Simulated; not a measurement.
# Na: energies, forces and stress near the listed structure, part 2 of 2

A set of self-consistent runs on Na under further strains and shifts, swapped elements, distortions that keep the symmetry, other functionals, to map its energy surface near the listed cell.

DFT PBE, scalar-relativistic, plane waves, PAW.

**9. Substitution of an element: Na → Rb**

Input file input.yaml:

```yaml
crystal:
  lattice:
    - [-2.5301877899, 2.5301877899, 2.5301877899]
    - [2.5301877899, -2.5301877899, 2.5301877899]
    - [2.5301877899, 2.5301877899, -2.5301877899]
  atoms:
    - { symbol: Rb, position: [0.0, 0.0, 0.0] }
basis:
  ecutwfc: 420
kpoints:
  mp_grid: { grid: [12, 12, 12] }
hamiltonian:
  xc: pbe
scf:
  occupations: { method: gaussian, width: 0.1 }
output:
  forces: true
  stress: true
  eigenvalues: true
  populations: true
  write_density: true
  write_potential: true
  elf: true
  volumetric_format: npy
```

Started as:

```console
dft run input.yaml --threads 1 --pin off --max-ram 1331MiB --backend cpu --events-out ev --progress --plain --runs-dir out
```

What it wrote (excerpt; [...] marks lines left out):

```text
Warning: RAYON_NUM_THREADS=1 ignored (pool sized by the plan → 1); use --threads N
[...]
Pseudopotentials: kind: paw
Pseudopotential: Rb, paw, valence charge 9, recommended cutoff 420 eV (normal), Rb.paw
Functional definition: PBE
[...]
Crystal: 1 atoms, lattice volume = 64.792 Å³
Basis set: ecut = 420 eV, 1253 PW (Γ), exchange–correlation on 60×60×60 points (8 copies of the dense FFT grid, shifted against one another)
Bands: 9, of which v1, the nominal top of the filled ones, is band 5 counted from 1 (4 counted from 0)
Symmetry: 48 space group operations
Space group: Im-3m (ITA 229), of the structure as read, at distance tolerance 4.0e-5 Å
k-points: 72 of 1728
[...]
SCF iter   1: F=—  HF=-3267.237108 eV  |F-HF|=—  |Δ(HF+E_count)|=         —  Δρ=3.91e-4  dr2=1.11e-4  ethr=1.77e-3  ⟨swp⟩=6.5  Hψ=5371  notcnv=0
[...]
SCF iter   6: F=-3267.237539 eV  HF=-3267.237539 eV  |F-HF|=2.45e-9  |Δ(HF+E_count)|=   8.63e-9  Δρ=3.80e-6  dr2=5.90e-9  ethr=4.69e-10  ⟨swp⟩=7.7  Hψ=4062  notcnv=0
[...]
SCF converged after 6 iterations
Free energy (F): -3267.237539 eV
[...]
E sigma→0 (E₀):  -3267.234406 eV
Entropy (-TS):   -0.006268 eV (-6.268 meV/atom)
Fermi energy:    3.655819 eV
[...]
--- Forces (eV/Å), atoms counted from 1 ---
  atom   1  Rb     0.00000000    -0.00000000     0.00000000
[...]
--- Stress (GPa, compression-positive) ---
        1.799417       0.000000       0.000000
       -0.000000       1.799417       0.000000
       -0.000000      -0.000000       1.799417
  P = ⅓ Tr σ = 1.7994 GPa (17.994 kbar)
--- Band table (eV; the first three rows and the last of 72) ---
  k-point 0: bands = ["-25.1574", "-9.1324", "-9.1324", "-9.1324", "1.1974", "7.6013", "7.6013", "7.6013", "8.8077"]
[...]
--- Löwdin populations: 1 site ---
  site symbol       q [e]
     0     Rb      8.9705
  spilling = 0.003281 (of n_electrons = 9.000000)
```

Wall time 6.6 s (1 thread of an x86-64 CPU, shared host); peak memory 0.35 GiB.

Per atom:

| atom | Löwdin electrons |
| --- | --- |
| Rb1 | 8.97 |

Axes a, b and c in the maps are those of this run's conventional cell (a, b, c = 5.060, 5.060, 5.060 Å).

Density in a lattice plane of the grid's cell (edges 5.06 and 5.06 Å, at 0.000 of the third edge), which holds Rb.

Ten even steps from ' ' (0.02 e/Å³) to '@' (2.06 e/Å³):
```
##%%@@%%==::                          ::==%%@@%%
@@@@%%++--..                          ..--++%%@@
****==--..                              ..--==**
::::....                                  ....::
                                                
                                                
                                                
                                                
                                                
                                                
                                                
                                                
                                                
                                                
                                                
::::....                                  ....::
****==--..                              ..--==**
@@@@%%++--..                          ..--++%%@@
##%%@@%%==::                          ::==%%@@%%
==**@@%%++::                          ::++%%@@**
```
Columns run along the first of these edges and rows up along the second, over one cell in 24 and 20 even steps from the bottom left corner. Atoms in the plane (fractional): Rb at (0.00, 0.00).

ELF in the same plane.

Values, 12 rows by 12 columns:
```
0.57 0.81 0.84 0.39 0.06 0.16 0.36 0.16 0.06 0.39 0.84 0.81
0.87 0.84 0.61 0.16 0.06 0.23 0.41 0.23 0.06 0.16 0.61 0.84
0.50 0.39 0.16 0.06 0.13 0.34 0.44 0.34 0.13 0.06 0.16 0.39
0.07 0.06 0.06 0.13 0.29 0.39 0.41 0.39 0.29 0.13 0.06 0.06
0.13 0.16 0.23 0.34 0.39 0.37 0.36 0.37 0.39 0.34 0.23 0.16
0.33 0.36 0.41 0.44 0.41 0.36 0.33 0.36 0.41 0.44 0.41 0.36
0.13 0.16 0.23 0.34 0.39 0.37 0.36 0.37 0.39 0.34 0.23 0.16
0.07 0.06 0.06 0.13 0.29 0.39 0.41 0.39 0.29 0.13 0.06 0.06
0.50 0.39 0.16 0.06 0.13 0.34 0.44 0.34 0.13 0.06 0.16 0.39
0.87 0.84 0.61 0.16 0.06 0.23 0.41 0.23 0.06 0.16 0.61 0.84
0.57 0.81 0.84 0.39 0.06 0.16 0.36 0.16 0.06 0.39 0.84 0.81
0.00 0.57 0.87 0.50 0.07 0.13 0.33 0.13 0.07 0.50 0.87 0.57
```
Columns run along the first of these edges and rows up along the second, over one cell in 12 and 12 even steps from the bottom left corner. Atoms in the plane (fractional): Rb at (0.00, 0.00).

Both are smooth fields of the valence electrons: close to the nuclei they are not physical.

**10. Changing settings: ecutwfc 700 eV**

Changes to input.yaml since step 9:

```diff
@@ -8,3 +8,3 @@
 basis:
-  ecutwfc: 420
+  ecutwfc: "700 eV"
 kpoints:
@@ -17,8 +17,3 @@
   forces: true
+  eigenvalues: true
   stress: true
-  eigenvalues: true
-  populations: true
-  write_density: true
-  write_potential: true
-  elf: true
-  volumetric_format: npy
```

Started as:

```console
dft run input.yaml --threads 1 --pin off --max-ram 1331MiB --backend cpu --events-out ev --progress --plain --runs-dir out
```

What it wrote (excerpt; [...] marks lines left out):

```text
Warning: RAYON_NUM_THREADS=1 ignored (pool sized by the plan → 1); use --threads N
[...]
[... 3 set-up lines as earlier in the session ...]
[...]
Crystal: 1 atoms, lattice volume = 64.792 Å³
Basis set: ecut = 700 eV, 2731 PW (Γ), exchange–correlation on 80×80×80 points (8 copies of the dense FFT grid, shifted against one another)
Bands: 9, of which v1, the nominal top of the filled ones, is band 5 counted from 1 (4 counted from 0)
[... 2 set-up lines as earlier in the session ...]
k-points: 72 of 1728
[...]
SCF iter   1: F=—  HF=-3267.237085 eV  |F-HF|=—  |Δ(HF+E_count)|=         —  Δρ=4.11e-4  dr2=1.16e-4  ethr=1.77e-3  ⟨swp⟩=6.6  Hψ=5478  notcnv=0
[...]
SCF iter   6: F=-3267.237582 eV  HF=-3267.237582 eV  |F-HF|=1.24e-10  |Δ(HF+E_count)|=   1.02e-8  Δρ=2.11e-6  dr2=1.45e-9  ethr=2.35e-10  ⟨swp⟩=4.3  Hψ=3143  notcnv=0
[...]
SCF converged after 6 iterations
Free energy (F): -3267.237582 eV
[...]
E sigma→0 (E₀):  -3267.234448 eV
Entropy (-TS):   -0.006267 eV (-6.267 meV/atom)
Fermi energy:    3.655725 eV
[...]
--- Forces (eV/Å), atoms counted from 1 ---
  atom   1  Rb    -0.00000000    -0.00000000    -0.00000000
[...]
--- Stress (GPa, compression-positive) ---
        1.799147      -0.000000       0.000000
       -0.000000       1.799147       0.000000
        0.000000      -0.000000       1.799147
  P = ⅓ Tr σ = 1.7991 GPa (17.991 kbar)
--- Band table (eV; the first three rows and the last of 72) ---
  k-point 0: bands = ["-25.1574", "-9.1325", "-9.1325", "-9.1325", "1.1974", "7.6012", "7.6012", "7.6012", "8.8076"]
[...]
```

Run time: 8.8 s. Hardware: 1 thread of an x86-64 CPU, shared host; peak memory 0.42 GiB.

| run | ending | energy change | pressure (GPa) | gap (eV) | force (eV/Å) | cycles | time |
| --- | --- | --- | --- | --- | --- | --- | --- |
| step 9 | converged | 0 | 1.8 | 0.00 | 0.00 | 6 | 6.6 s |
| variant | converged | 0.0 meV/atom | 1.8 | 0.00 | 0.00 | 6 | 8.8 s |

Changing the cutoff hardly moves the energy: 0.0 meV/atom.

**11. A distortion that keeps the symmetry**

Against the listed cell: strain xx, yy, zz, yz, xz, xy = -0.8, -0.8, -0.8, +0.0, +0.0, +0.0 %.

Input file input.yaml:

```yaml
crystal:
  lattice:
    - [-2.1014917, 2.1014917, 2.1014917]
    - [2.1014917, -2.1014917, 2.1014917]
    - [2.1014917, 2.1014917, -2.1014917]
  atoms:
    - { symbol: Na, position: [0.0, 0.0, 0.0] }
basis:
  ecutwfc: 420
kpoints:
  mp_grid: { grid: [14, 14, 14] }
hamiltonian:
  xc: pbe
scf:
  occupations: { method: gaussian, width: 0.1 }
output:
  forces: true
  stress: true
  eigenvalues: true
```

Started as:

```console
dft run input.yaml --threads 1 --pin off --max-ram 1331MiB --backend cpu --events-out ev --progress --plain --runs-dir out
```

What it wrote (excerpt; [...] marks lines left out):

```text
Warning: RAYON_NUM_THREADS=1 ignored (pool sized by the plan → 1); use --threads N
[...]
[... 3 set-up lines as earlier in the session ...]
[...]
Crystal: 1 atoms, lattice volume = 37.123 Å³
Basis set: ecut = 420 eV, 683 PW (Γ), exchange–correlation on 50×50×50 points (8 copies of the dense FFT grid, shifted against one another)
Bands: 9, of which v1, the nominal top of the filled ones, is band 5 counted from 1 (4 counted from 0)
[... 1 set-up line as earlier in the session ...]
Space group: Im-3m (ITA 229), of the structure as read, at distance tolerance 3.3e-5 Å
k-points: 104 of 2744
[...]
SCF iter   1: F=—  HF=-1486.417293 eV  |F-HF|=—  |Δ(HF+E_count)|=         —  Δρ=4.80e-4  dr2=4.25e-5  ethr=1.77e-3  ⟨swp⟩=4.9  Hψ=5993  notcnv=0
[...]
SCF iter   6: F=-1486.417195 eV  HF=-1486.417195 eV  |F-HF|=1.04e-9  |Δ(HF+E_count)|=   8.96e-9  Δρ=2.41e-6  dr2=1.11e-9  ethr=2.23e-10  ⟨swp⟩=3.2  Hψ=3420  notcnv=0
[...]
SCF converged after 6 iterations
Free energy (F): -1486.417195 eV
[...]
E sigma→0 (E₀):  -1486.415678 eV
Entropy (-TS):   -0.003034 eV (-3.034 meV/atom)
Fermi energy:    1.709244 eV
[...]
--- Forces (eV/Å), atoms counted from 1 ---
  atom   1  Na     0.00000000    -0.00000000    -0.00000000
[...]
--- Stress (GPa, compression-positive) ---
       -0.034217      -0.000000       0.000000
       -0.000000      -0.034217       0.000000
        0.000000      -0.000000      -0.034217
  P = ⅓ Tr σ = -0.0342 GPa (-0.342 kbar)
--- Band table (eV; the first three rows and the last of 104) ---
  k-point 0: bands = ["-51.2643", "-23.1683", "-23.1683", "-23.1683", "-1.5378", "13.4556", "13.4556", "13.4556", "14.4555"]
[...]
```

Run time: 6.4 s. Hardware: 1 thread of an x86-64 CPU, shared host; peak memory 0.31 GiB.

**12. Changed: mp_grid.grid [5, 5, 5], dr2_threshold 1.0e-11**

Changes to input.yaml since step 11:

```diff
@@ -10,3 +10,3 @@
 kpoints:
-  mp_grid: { grid: [14, 14, 14] }
+  mp_grid: { grid: [5, 5, 5] }
 hamiltonian:
@@ -15,5 +15,6 @@
   occupations: { method: gaussian, width: 0.1 }
+  convergence: { dr2_threshold: 1.0e-11 }
 output:
   forces: true
+  eigenvalues: true
   stress: true
-  eigenvalues: true
```

Started as:

```console
dft run input.yaml --threads 1 --pin off --max-ram 1331MiB --backend cpu --events-out ev --progress --plain --runs-dir out
```

What it wrote (excerpt; [...] marks lines left out):

```text
Warning: RAYON_NUM_THREADS=1 ignored (pool sized by the plan → 1); use --threads N
[...]
[... 3 set-up lines as earlier in the session ...]
[...]
Crystal: 1 atoms, lattice volume = 37.123 Å³
Basis set: ecut = 420 eV, 683 PW (Γ), exchange–correlation on 50×50×50 points (8 copies of the dense FFT grid, shifted against one another)
Bands: 9, of which v1, the nominal top of the filled ones, is band 5 counted from 1 (4 counted from 0)
[... 2 set-up lines as earlier in the session ...]
k-points: 10 of 125
[...]
SCF iter   1: F=—  HF=-1486.414138 eV  |F-HF|=—  |Δ(HF+E_count)|=         —  Δρ=4.64e-4  dr2=4.08e-5  ethr=1.77e-3  ⟨swp⟩=5.0  Hψ=564  notcnv=0
[...]
SCF iter   6: F=-1486.414056 eV  HF=-1486.414056 eV  |F-HF|=2.96e-12  |Δ(HF+E_count)|=   1.55e-9  Δρ=1.49e-7  dr2=3.43e-12  ethr=1.00e-12  ⟨swp⟩=5.3  Hψ=415  notcnv=0
[...]
SCF converged after 6 iterations
Free energy (F): -1486.414056 eV
[...]
E sigma→0 (E₀):  -1486.409250 eV
Entropy (-TS):   -0.009613 eV (-9.613 meV/atom)
Fermi energy:    1.832744 eV
[...]
--- Forces (eV/Å), atoms counted from 1 ---
  atom   1  Na    -0.00000000    -0.00000000     0.00000000
[...]
--- Stress (GPa, compression-positive) ---
       -0.009996      -0.000000       0.000000
       -0.000000      -0.009996      -0.000000
        0.000000       0.000000      -0.009996
  P = ⅓ Tr σ = -0.0100 GPa (-0.100 kbar)
--- Band table (eV; the first three rows and the last of 10) ---
  k-point 0: bands = ["-51.2646", "-23.1686", "-23.1686", "-23.1686", "-1.5379", "13.4557", "13.4557", "13.4557", "14.4552"]
[...]
```

Run time: 1.6 s. Hardware: 1 thread of an x86-64 CPU, shared host; peak memory 0.26 GiB.

| run | ending | energy change | pressure (GPa) | gap (eV) | force (eV/Å) | cycles | time |
| --- | --- | --- | --- | --- | --- | --- | --- |
| step 11 | converged | 0 | 0.0 | 0.00 | 0.00 | 6 | 6.4 s |
| variant | converged | +3.1 meV/atom | 0.0 | 0.00 | 0.00 | 6 | 1.6 s |

Changing the k-point mesh and convergence setting moves the energy by +3.1 meV/atom. The energy is not variational in the mesh, so the sign tells nothing. Of the settings changed, the mesh is the one that moves energies this far. Cost: 1.6 s against 6.4 s. These settings are too coarse to quote as the system's properties.

**13. All points side by side**

The summary covers parts 1 to 2.

```
step                                  case  energy (meV/atom)  pressure (GPa)  largest force (eV/Å)  gap on the mesh (eV)
   2        a distortion of lower symmetry               +0.0            -0.2                  0.00                  0.00
   5   functional and cell changed: PBEsol                n/a            -0.4                  0.00                  0.00
   9   substitution of an element: Na → Rb                n/a             1.8                  0.00                  0.00
  11  a distortion that keeps the symmetry              -2.9*             0.0                  0.00                  0.00
```

Energies are counted from step 2, with the smearing taken to zero; a star marks another k mesh, which can shift energies by itself, so starred rows don't rank against the others. Other atoms or functionals have another zero of energy (n/a). A gap of 0.00 means none on the mesh at this level.

In words: The distorted cells of the listed formula and level show no gap on the mesh.
